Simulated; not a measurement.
# Au (Gold): a relaxation

The task, for Au (Gold): find the bulk's equilibrium cell.

The COD entry's cell or inner coordinates are ideal or old and differ from later refinements, so a difference from it is no clean test against experiment.

Computed with an electronic-structure code (DFT RPBE, scalar-relativistic, plane waves, PAW, unless a step's input says otherwise).

1 further run of the same task is left out (set aside as unsound or not needed).

**Measured values to compare with.**

From “Mechanisms for carbon adsorption on Au(110)-(2*1): A work function analysis”, 2018, arxiv:1805.06931, for a bulk crystal of Au at 298 K: lattice constant a 4.078 Å.

The runs below are set against these values where they give the same quantity.

## Step 1: The structure to begin with

Symmetry: Fm-3m, No. 225, cubic system. The conventional cell has a = 4.070 Å, b = 4.070 Å, c = 4.070 Å, α = 90.00°, β = 90.00°, γ = 90.00°. Au (site symmetry m-3m) has 12 Au at 2.88 Å as nearest neighbours.

As a file:

```xyz
1
Lattice="0.0000 2.0350 2.0350 2.0350 0.0000 2.0350 2.0350 2.0350 0.0000" Properties=species:S:1:pos:R:3 pbc="T T T"
Au    0.0000    0.0000    0.0000
```

The structure comes from the Crystallography Open Database.

## Step 2: Quick check of gap, pressure and forces

Contents of input.yaml:

```yaml
crystal:
  lattice:
    - [0.0, 2.035, 2.035]
    - [2.035, 0.0, 2.035]
    - [2.035, 2.035, 0.0]
  atoms:
    - { symbol: Au, position: [0.0, 0.0, 0.0] }
basis:
  ecutwfc: 420
kpoints:
  mp_grid: { grid: [8, 8, 8] }
hamiltonian:
  xc: rpbe
scf:
  occupations: { method: gaussian, width: 0.1 }
output:
  forces: true
  stress: true
  eigenvalues: true
```

Started as:

```bash
$ dft run input.yaml --threads 2 --pin off --max-ram 5120MiB --backend cpu --events-out ev --progress --plain --runs-dir out
```

What it wrote, shortened:

```text
[...]
SCF converged after 6 iterations
Free energy (F): -13163.372116 eV
[...]
E sigma→0 (E₀):  -13163.370557 eV
Entropy (-TS):   -0.003117 eV (-3.117 meV/atom)
Fermi energy:    21.022191 eV
[...]
--- Forces (eV/Å), atoms counted from 1 ---
  atom   1  Au     0.00000000    -0.00000000    -0.00000000
[...]
--- Stress (GPa, compression-positive) ---
       15.938984       0.000000      -0.000000
       -0.000000      15.938984       0.000000
       -0.000000       0.000000      15.938984
  P = ⅓ Tr σ = 15.9390 GPa (159.390 kbar)
--- Band table (eV; the first three rows and the last of 29) ---
  k-point 0: bands = ["-84.3863", "-35.7655", "-35.7655", "-35.7655", "11.1047", "16.3050", "16.3050", "16.3050", "17.8490", "17.8490", "35.5172", "39.6022", "39.6022", "39.6022"]
[...]
```

It took 0.81 s on 2 threads of Arm Neoverse N1, shared host; peak memory 0.25 GiB.

Read-out: pressure 15.9 GPa, largest force 0.00 eV/Å, gap on this mesh none (metal). With stress or forces this large, a rough relaxation on a coarse mesh goes ahead of the careful one.

## Step 3: A loose first relaxation

input.yaml: that of step 2 with these lines changed.

```diff
@@ -19 +19,6 @@
   eigenvalues: true
+relax:
+  adjacent_minimum: "off"
+  f_tol: 0.05
+  max_steps: 80
+  cell: { stress_tol: 0.5 }
```

Started as:

```bash
$ dft run input.yaml --threads 2 --pin off --max-ram 5120MiB --backend cpu --events-out ev --progress --plain --runs-dir out
```

What it wrote:

```text
Warning: RAYON_NUM_THREADS=2 ignored (pool sized by the plan → 2); use --threads N
Engine: dft, aarch64-unknown-linux-gnu
Pseudopotentials: kind: paw
Pseudopotential: Au, paw, valence charge 19, recommended cutoff 420 eV (normal), Au.paw
Functional definition: RPBE
  parameter kappa = 0.804
  parameter beta = 0.06672455060314922
  exchange = rpbe_x(kappa = kappa, mu = beta*pi^2/3)
  correlation = pbe_c(beta = beta)
Crystal: 1 atoms, lattice volume = 16.855 Å³
Basis set: ecut = 420 eV, 331 PW (Γ), exchange–correlation on 40×40×40 points (8 copies of the dense FFT grid, shifted against one another)
Bands: 14, of which v1, the nominal top of the filled ones, is band 10 counted from 1 (9 counted from 0)
Symmetry: 48 space group operations
Space group: Fm-3m (ITA 225), of the structure as read, at distance tolerance 2.6e-5 Å
k-points: 29 of 512
Non-local potential: Au, projectors of the file, l = 0: 3, l = 1: 2, l = 2: 2, l = 3: 1
PAW form: soft (Blöchl's): semilocal exchange-correlation on the pseudo side does not see the compensation charge
PAW frozen core: Au, regenerated for the run's functional, and the local potential with it (the file was generated under x = pbe(κ = 0.804, μ = 0.2195149727645171), c = pbe(β = 0.06672455060314922))
PAW one-centre angular grid: Au, 590 points (default); XC on 64 Gauss nodes
Initial density: superposition of atomic densities (neutral atoms: chi_scale 0, normalization atom), corrected by the library's trained network
Initial wavefunctions: pseudopotential atomic-orbital guess
Functional: x = rpbe, c = pbe(β = 0.06672455060314922)
SCF iter   1: F=—  HF=-13163.372654 eV  |F-HF|=—  |Δ(HF+E_count)|=         —  Δρ=4.75e-3  dr2=3.55e-3  ethr=1.77e-3  ⟨swp⟩=4.7  Hψ=2044  notcnv=0
preconditioner: auto → none  [insulator: Δε(μ)=0.275 eV  Ē_g=16.239 eV  σ=0.100 eV  W_gap=0.85  n_scr=8 (ndim 8)  ℏωp=30.0 eV  f_vac=0.000  D(μ)=0.62/eV (n_scr^D=0)  ε∞_Penn≈4.4]
SCF iter   2: F=—  HF=-13163.372078 eV  |F-HF|=—  |Δ(HF+E_count)|=   5.76e-4  Δρ=1.54e-3  dr2=1.82e-4  ethr=1.87e-5  ⟨swp⟩=2.7  Hψ=849  notcnv=0
SCF iter   3: F=—  HF=-13163.372084 eV  |F-HF|=—  |Δ(HF+E_count)|=   6.48e-6  Δρ=6.68e-4  dr2=1.61e-5  ethr=9.56e-7  ⟨swp⟩=2.4  Hψ=602  notcnv=0
SCF iter   4: F=—  HF=-13163.372115 eV  |F-HF|=—  |Δ(HF+E_count)|=   3.05e-5  Δρ=6.43e-5  dr2=1.48e-7  ethr=8.47e-8  ⟨swp⟩=2.2  Hψ=658  notcnv=0
iter 5 did not close the SCF: its close was put off for the readings that it lacked (scf_convergence_deferred on its scf_iter line)
SCF iter   5: F=-13163.372116 eV  HF=-13163.372116 eV  |F-HF|=3.47e-9  |Δ(HF+E_count)|=   6.94e-7  Δρ=5.49e-6  dr2=1.05e-9  ethr=7.80e-10  ⟨swp⟩=2.0  Hψ=574  notcnv=0
SCF iter   6: F=-13163.372116 eV  HF=-13163.372116 eV  |F-HF|=5.46e-12  |Δ(HF+E_count)|=   3.90e-9  Δρ=8.99e-7  dr2=4.17e-11  ethr=5.55e-12  ⟨swp⟩=2.4  Hψ=1280  notcnv=0
SCF 1 converged in 6 iterations: F = -13163.372116 eV  dr2 = 4.17e-11
relax step   1: F+E_penalty+E_count = -13163.37211560 eV  Δ(F+E_penalty+E_count) = +0.000e0 eV  max|allowed force component| = 0.000e0 eV/Å  Δτ_max = 0.0000 Å  P = +15.939 GPa  Ω = 16.855 Å³  (6 SCF iters, dr2 threshold 1.00e-7 eV, accepted)
Crystal: 1 atoms, lattice volume = 19.442 Å³
Basis set: ecut = 420 eV, 339 PW (Γ), exchange–correlation on 40×40×40 points (8 copies of the dense FFT grid, shifted against one another)
Initial density: handed on by an earlier stage of this run
Initial wavefunctions: those handed on with the density
iter 1 solved again at ethr=9.47e-5 eV; its pass at ethr=3.10e-3 eV (dr2=1.80e-2 eV) is discarded
SCF iter   1: F=—  HF=-13163.440430 eV  |F-HF|=—  |Δ(HF+E_count)|=         —  Δρ=9.15e-3  dr2=1.89e-2  ethr=9.47e-5  ⟨swp⟩=1.0  Hψ=2858  notcnv=0
preconditioner: auto → none  [insulator: Δε(μ)=0.305 eV  Ē_g=14.848 eV  σ=0.100 eV  W_gap=0.86  n_scr=8 (ndim 8)  ℏωp=27.9 eV  f_vac=0.000  D(μ)=0.62/eV (n_scr^D=0)  ε∞_Penn≈4.5]
SCF iter   2: F=—  HF=-13163.436149 eV  |F-HF|=—  |Δ(HF+E_count)|=   4.28e-3  Δρ=4.33e-3  dr2=1.67e-3  ethr=9.47e-5  ⟨swp⟩=2.0  Hψ=583  notcnv=0
SCF iter   3: F=—  HF=-13163.435760 eV  |F-HF|=—  |Δ(HF+E_count)|=   3.88e-4  Δρ=1.69e-3  dr2=2.97e-4  ethr=8.81e-6  ⟨swp⟩=2.6  Hψ=669  notcnv=0
SCF iter   4: F=—  HF=-13163.435767 eV  |F-HF|=—  |Δ(HF+E_count)|=   6.95e-6  Δρ=3.81e-4  dr2=1.35e-5  ethr=1.56e-6  ⟨swp⟩=1.6  Hψ=578  notcnv=0
SCF iter   5: F=—  HF=-13163.435774 eV  |F-HF|=—  |Δ(HF+E_count)|=   7.14e-6  Δρ=3.90e-5  dr2=1.26e-7  ethr=7.09e-8  ⟨swp⟩=2.6  Hψ=691  notcnv=0
SCF iter   6: F=-13163.435775 eV  HF=-13163.435775 eV  |F-HF|=6.00e-11  |Δ(HF+E_count)|=   5.81e-8  Δρ=2.03e-6  dr2=5.67e-10  ethr=5.26e-10  ⟨swp⟩=4.6  Hψ=1597  notcnv=0
SCF 2 converged in 6 iterations: F = -13163.435775 eV  dr2 = 5.67e-10
relax step   2: F+E_penalty+E_count = -13163.43577454 eV  Δ(F+E_penalty+E_count) = -6.366e-2 eV  max|allowed force component| = 0.000e0 eV/Å  Δτ_max = 0.0000 Å  P = -4.686 GPa  Ω = 19.442 Å³  energy of the carried Pulay correction = -9.096e-4 eV  (6 SCF iters, dr2 threshold 1.00e-7 eV, accepted)
Crystal: 1 atoms, lattice volume = 18.787 Å³
iter 1 solved again at ethr=7.35e-6 eV; its pass at ethr=3.10e-3 eV (dr2=1.40e-3 eV) is discarded
SCF iter   1: F=—  HF=-13163.448559 eV  |F-HF|=—  |Δ(HF+E_count)|=         —  Δρ=2.31e-3  dr2=1.14e-3  ethr=7.35e-6  ⟨swp⟩=1.5  Hψ=2734  notcnv=0
preconditioner: auto → none  [insulator: Δε(μ)=0.285 eV  Ē_g=15.093 eV  σ=0.100 eV  W_gap=0.85  n_scr=8 (ndim 8)  ℏωp=28.4 eV  f_vac=0.000  D(μ)=0.62/eV (n_scr^D=0)  ε∞_Penn≈4.5]
SCF iter   2: F=—  HF=-13163.448282 eV  |F-HF|=—  |Δ(HF+E_count)|=   2.77e-4  Δρ=1.02e-3  dr2=9.03e-5  ethr=6.02e-6  ⟨swp⟩=2.0  Hψ=549  notcnv=0
SCF iter   3: F=—  HF=-13163.448258 eV  |F-HF|=—  |Δ(HF+E_count)|=   2.40e-5  Δρ=3.94e-4  dr2=1.46e-5  ethr=4.75e-7  ⟨swp⟩=2.8  Hψ=682  notcnv=0
SCF iter   4: F=—  HF=-13163.448258 eV  |F-HF|=—  |Δ(HF+E_count)|=   3.19e-7  Δρ=6.96e-5  dr2=3.90e-7  ethr=7.70e-8  ⟨swp⟩=2.0  Hψ=634  notcnv=0
SCF iter   5: F=-13163.448258 eV  HF=-13163.448258 eV  |F-HF|=7.93e-10  |Δ(HF+E_count)|=   1.26e-7  Δρ=5.13e-6  dr2=2.09e-9  ethr=5.26e-10  ⟨swp⟩=4.9  Hψ=1707  notcnv=0
SCF 3 converged in 5 iterations: F = -13163.448258 eV  dr2 = 2.09e-9
relax step   3: F+E_penalty+E_count = -13163.44825776 eV  Δ(F+E_penalty+E_count) = -1.248e-2 eV  max|allowed force component| = 0.000e0 eV/Å  Δτ_max = 0.0000 Å  P = -1.171 GPa  Ω = 18.787 Å³  energy of the carried Pulay correction = -6.918e-4 eV  (5 SCF iters, dr2 threshold 1.00e-7 eV, accepted)
Crystal: 1 atoms, lattice volume = 18.578 Å³
iter 1 solved again at ethr=4.03e-7 eV; its pass at ethr=3.10e-3 eV (dr2=7.65e-5 eV) is discarded
SCF iter   1: F=—  HF=-13163.449040 eV  |F-HF|=—  |Δ(HF+E_count)|=         —  Δρ=7.43e-4  dr2=1.16e-4  ethr=4.03e-7  ⟨swp⟩=2.0  Hψ=2693  notcnv=0
preconditioner: auto → none  [insulator: Δε(μ)=0.285 eV  Ē_g=15.213 eV  σ=0.100 eV  W_gap=0.85  n_scr=8 (ndim 8)  ℏωp=28.6 eV  f_vac=0.000  D(μ)=0.62/eV (n_scr^D=0)  ε∞_Penn≈4.5]
SCF iter   2: F=—  HF=-13163.449012 eV  |F-HF|=—  |Δ(HF+E_count)|=   2.78e-5  Δρ=3.33e-4  dr2=9.29e-6  ethr=4.03e-7  ⟨swp⟩=2.1  Hψ=566  notcnv=0
SCF iter   3: F=—  HF=-13163.449010 eV  |F-HF|=—  |Δ(HF+E_count)|=   2.42e-6  Δρ=1.30e-4  dr2=1.58e-6  ethr=4.89e-8  ⟨swp⟩=2.8  Hψ=684  notcnv=0
SCF iter   4: F=-13163.449010 eV  HF=-13163.449010 eV  |F-HF|=1.19e-8  |Δ(HF+E_count)|=   1.76e-9  Δρ=2.59e-5  dr2=5.39e-8  ethr=5.26e-10  ⟨swp⟩=2.5  Hψ=1496  notcnv=0
SCF 4 converged in 4 iterations: F = -13163.449010 eV  dr2 = 5.39e-8
relax step   4: F+E_penalty+E_count = -13163.44901000 eV  Δ(F+E_penalty+E_count) = -7.522e-4 eV  max|allowed force component| = 0.000e0 eV/Å  Δτ_max = 0.0000 Å  P = +0.141 GPa  Ω = 18.578 Å³  energy of the carried Pulay correction = -6.207e-4 eV  (4 SCF iters, dr2 threshold 1.00e-7 eV, accepted)
Initial wavefunctions: pseudopotential atomic-orbital guess (no wavefunctions were taken with the density)
iter 1 solved again at ethr=1.27e-8 eV; its pass at ethr=3.10e-3 eV (dr2=2.40e-6 eV) is discarded
SCF iter   1: F=—  HF=-13163.449199 eV  |F-HF|=—  |Δ(HF+E_count)|=         —  Δρ=6.24e-4  dr2=2.64e-6  ethr=1.27e-8  ⟨swp⟩=3.1  Hψ=3186  notcnv=0
preconditioner: auto → none  [insulator: Δε(μ)=0.286 eV  Ē_g=15.219 eV  σ=0.100 eV  W_gap=0.85  n_scr=8 (ndim 8)  ℏωp=28.6 eV  f_vac=0.000  D(μ)=0.62/eV (n_scr^D=0)  ε∞_Penn≈4.5]
SCF iter   2: F=—  HF=-13163.449435 eV  |F-HF|=—  |Δ(HF+E_count)|=   2.35e-4  Δρ=3.10e-4  dr2=6.20e-7  ethr=1.27e-8  ⟨swp⟩=2.0  Hψ=684  notcnv=0
SCF iter   3: F=—  HF=-13163.449511 eV  |F-HF|=—  |Δ(HF+E_count)|=   7.69e-5  Δρ=3.87e-5  dr2=1.24e-7  ethr=3.26e-9  ⟨swp⟩=2.3  Hψ=532  notcnv=0
SCF iter   4: F=—  HF=-13163.449512 eV  |F-HF|=—  |Δ(HF+E_count)|=   6.94e-7  Δρ=7.85e-6  dr2=1.53e-9  ethr=6.54e-10  ⟨swp⟩=2.4  Hψ=613  notcnv=0
SCF iter   5: F=-13163.449512 eV  HF=-13163.449512 eV  |F-HF|=3.64e-12  |Δ(HF+E_count)|=   3.56e-8  Δρ=5.48e-7  dr2=5.09e-11  ethr=5.26e-12  ⟨swp⟩=4.2  Hψ=1222  notcnv=0
SCF 5 converged in 5 iterations: F = -13163.449512 eV  dr2 = 5.09e-11
relax step   5: F+E_penalty+E_count = -13163.44951221 eV  Δ(F+E_penalty+E_count) = -5.022e-4 eV  max|allowed force component| = 0.000e0 eV/Å  Δτ_max = 0.0000 Å  P = +0.124 GPa  Ω = 18.578 Å³  stress off target by 1.24e-1 GPa  SCF on the basis re-selected at this cell (its energy is not comparable with the rows above)  (5 SCF iters)
basis re-selected at this cell: Δ(F+E_penalty+E_count) = -5.022e-4 eV, ΔP = -0.017 GPa vs the last step (what re-selecting the basis moved, of the pressure what is left beyond the Pulay correction that the steps carried, after the strain that the cell walked since its last selection, with what the two solves' SCF thresholds leave and, on support functions, any second-order correction that the steps lacked; it is no measure of the basis error at this ecutwfc). This SCF's stress stands 1.24e-1 GPa from its target on what of the cell is left free (relax.cell.stress_tol is 5.00e-1 GPa) and its largest allowed force component is 0.00e0 eV/Å (relax.f_tol is 5.00e-2 eV/Å): within both
SCF converged after 5 iterations
Free energy (F): -13163.449512 eV
Harris-Foulkes:  -13163.449512 eV  (|F-HF|=3.64e-12)
Internal energy: -13163.446434 eV  (E = F + TS)
E sigma→0 (E₀):  -13163.447973 eV
Entropy (-TS):   -0.003078 eV (-3.078 meV/atom)
Fermi energy:    18.359120 eV
--- Per-component energies (eV) ---
  E_band       = -241.190959
  E_kinetic    = 603.907191
  E_local      = -1832.783926  (includes V_loc(G=0)·N_el)
  E_nonlocal   = 73.893296
  E_hartree    = 774.630470
  E_xc         = -227.670002
  E_vxc        = -274.307415  (∫ρ·V_xc dr)
  E_paw        = -9720.949214  (= ΣΔE_a)
  E_vpaw       = -361.162823  (= ΣTr[D̂ρ^β])
  E_aug_tail   = 0.001428  (compensation charges beyond the density's cutoff)
  E_ewald      = -2834.428472
  E_core_change = -0.047204  (= ΣΔE_core)
  E_smearing   = -0.003078  (= −TS)
  E_closure    = 0.000000  (closes the sum)
  Σ components = -13163.449512   (vs F -13163.449512, Δ=0.00e0)
--- Forces (eV/Å), atoms counted from 1 ---
  atom   1  Au    -0.00000000    -0.00000000    -0.00000000
  max |Σ_I F_I| component: 2.47e-32 eV/Å
--- Stress (GPa, compression-positive) ---
        0.124287      -0.000000      -0.000000
       -0.000000       0.124287       0.000000
       -0.000000       0.000000       0.124287
  P = ⅓ Tr σ = 0.1243 GPa (1.243 kbar)
--- Band table (eV; the first three rows and the last of 29) ---
  k-point 0: bands = ["-86.6390", "-38.0464", "-38.0464", "-38.0464", "9.5126", "14.2118", "14.2118", "14.2118", "15.5094", "15.5094", "33.0301", "36.5653", "36.5653", "36.5653"]
  k-point 1: bands = ["-86.6379", "-38.0692", "-38.0499", "-38.0499", "10.0059", "14.0865", "14.3552", "14.3552", "15.4627", "15.4627", "33.2129", "34.1362", "37.0327", "37.0327"]
  k-point 2: bands = ["-86.6353", "-38.1238", "-38.0584", "-38.0584", "11.1931", "14.1291", "14.4554", "14.4554", "15.6605", "15.6605", "29.0969", "33.9151", "37.4293", "37.4293"]
  k-point 28: bands = ["-86.6291", "-38.1500", "-38.1500", "-38.1071", "13.1403", "13.8317", "13.8317", "15.4047", "16.8206", "22.7866", "24.5218", "24.5218", "27.3857", "40.3175"]
--- Relaxed structure (4 steps of the walk, 4 accepted, 1 SCFs on fresh bases) ---
  F+E_penalty+E_count = -13163.44951221 eV   max|allowed force component| = 0.000e0 eV/Å   (the final SCF, on the basis selected at the relaxed cell)
  cell:  # Å, volume = 18.5784 Å³
    - [-2.0381488131582358e-34, 2.102131034466719, 2.102131034466719]
    - [2.102131034466719, -2.22922526439182e-34, 2.102131034466719]
    - [2.102131034466719, 2.102131034466719, -2.993531069326159e-34]
  atoms:
    - { symbol: Au, position: [0.0, 0.0, 0.0] }
```

Run time: 3 s. Hardware: 2 threads of Arm Neoverse N1, shared host; peak memory 0.26 GiB.

Relaxation path:

| step | energy from step 1 (eV/cell) | largest force component (eV/Å) | pressure (GPa) | volume (Å³) |
| --- | --- | --- | --- | --- |
| 1 | 0.0000 | 0.0000 | 15.94 | 16.85 |
| 2 | -0.0637 | 0.0000 | -4.69 | 19.44 |
| 3 | -0.0761 | 0.0000 | -1.17 | 18.79 |
| 4 | -0.0769 | 0.0000 | 0.14 | 18.58 |
| 5 | -0.0774 | 0.0000 | 0.12 | 18.58 |

Step 1 is the start. Step 5 repeats the geometry before it on a plane-wave basis chosen anew for that cell, so its energy need not be comparable with the rows above.

Lengths and angles in the start's conventional setting:

|  | before | after | change |
| --- | --- | --- | --- |
| a (Å) | 4.070 | 4.204 | +3.3 % |
| b (Å) | 4.070 | 4.204 | +3.3 % |
| c (Å) | 4.070 | 4.204 | +3.3 % |
| volume (Å³/atom) | 16.85 | 18.58 | +10.2 % |
| shortest distance (Å) | 2.878 | 2.973 | +3.3 % |
| space group (0.01 Å) | Fm-3m | Fm-3m | same |

The run keeps the 48 symmetry operations of the start, so it could not have lowered the symmetry.

[end of part 1 of 2]
